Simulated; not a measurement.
# InGaAs2: the cost of one run

Computed with an electronic-structure code (DFT PBEsol, scalar-relativistic, plane waves, PAW, unless a step's input says otherwise).

3 further runs of the same task are left out: 3 set aside as unsound or not needed.

### 1 Starting point

The structure is tetragonal, space group P-4m2 (No. 115). The conventional cell has a = 4.144 Å, b = 4.144 Å, c = 5.905 Å, α = 90.00°, β = 90.00°, γ = 90.00°. In (site symmetry -4m2) is surrounded by 4 As at 2.61 Å. Ga (site symmetry -4m2) is surrounded by 4 As at 2.48 Å. As (site symmetry 2mm) is surrounded by 2 Ga at 2.48 Å and 2 In at 2.61 Å.

Coordinates:

```cif
data_structure
_symmetry_space_group_name_H-M 'P 1'
_symmetry_Int_Tables_number 1
_cell_length_a 4.1444
_cell_length_b 4.1444
_cell_length_c 5.9045
_cell_angle_alpha 90.000
_cell_angle_beta 90.000
_cell_angle_gamma 90.000
_cell_volume 101.42
loop_
_atom_site_label
_atom_site_type_symbol
_atom_site_fract_x
_atom_site_fract_y
_atom_site_fract_z
_atom_site_occupancy
In1 In 0.00000 0.00000 0.50000 1
Ga1 Ga 0.50000 0.50000 0.00000 1
As1 As 0.50000 0.00000 0.76971 1
As2 As 0.00000 0.50000 0.23029 1
```

It goes back to an entry of the Materials Project, which need not be the stable form.

It is the result of an earlier relaxation at this level (volume 25.35 Å³/atom; gap on the mesh: none (metal)).

### 2 Plan of the line

Rigid slide and opening across a plane, one cut a cell; the plane is (0 0 1) of the conventional cell, and the faces at the cut hold Ga and As.

The axes are (1) slide along a1 + 0 a2 (4.144 Å): 6 values from 0.000 to 0.833, periodic; (2) opening across the cut: 5 values from −0.25 to 2.20 Å.

Nothing else is relaxed (rigid halves). Energies count from the perfect crystal. Points are written as (first, second).

### 3 Grid point (0.167, −0.25 Å)

The input, input.yaml:

```yaml
crystal:
  lattice:
    - [-4.1444004674, 0.0, 0.0]
    - [0.0, -4.1444004674, 0.0]
    - [-0.6907334112, 0.0, 11.5590887246]
  atoms:
    - { symbol: In, position: [0.9672312818, 0.0, 0.1966123091] }
    - { symbol: In, position: [0.8820956149, 0.0, 0.7074263103] }
    - { symbol: Ga, position: [0.3395277815, 0.5, 0.962833311] }
    - { symbol: Ga, position: [0.4246634484, 0.5, 0.4520193097] }
    - { symbol: As, position: [0.4442693839, 0.0, 0.3343836964] }
    - { symbol: As, position: [0.3591337171, 0.0, 0.8451976977] }
    - { symbol: As, position: [-0.0098068203, 0.5, 0.0588409217] }
    - { symbol: As, position: [-0.0949424872, 0.5, 0.569654923] }
basis:
  ecutwfc: 420
kpoints:
  mp_grid: { grid: [9, 9, 4] }
hamiltonian:
  xc: pbesol
  pseudopotentials: { kind: paw, paw: { folder: soft_1 } }
scf:
  occupations: { method: gaussian, width: 0.15 }
output:
  forces: true
  stress: true
  eigenvalues: true
```

Command:

```sh
> dft run input.yaml --threads 2 --pin off --max-ram 4096MiB --backend cpu --events-out ev --progress --plain --runs-dir out
```

What time and memory should one allow on 2 threads of Arm Neoverse N1, shared host?

About 2.5 min, with a peak of 1.1 GiB.
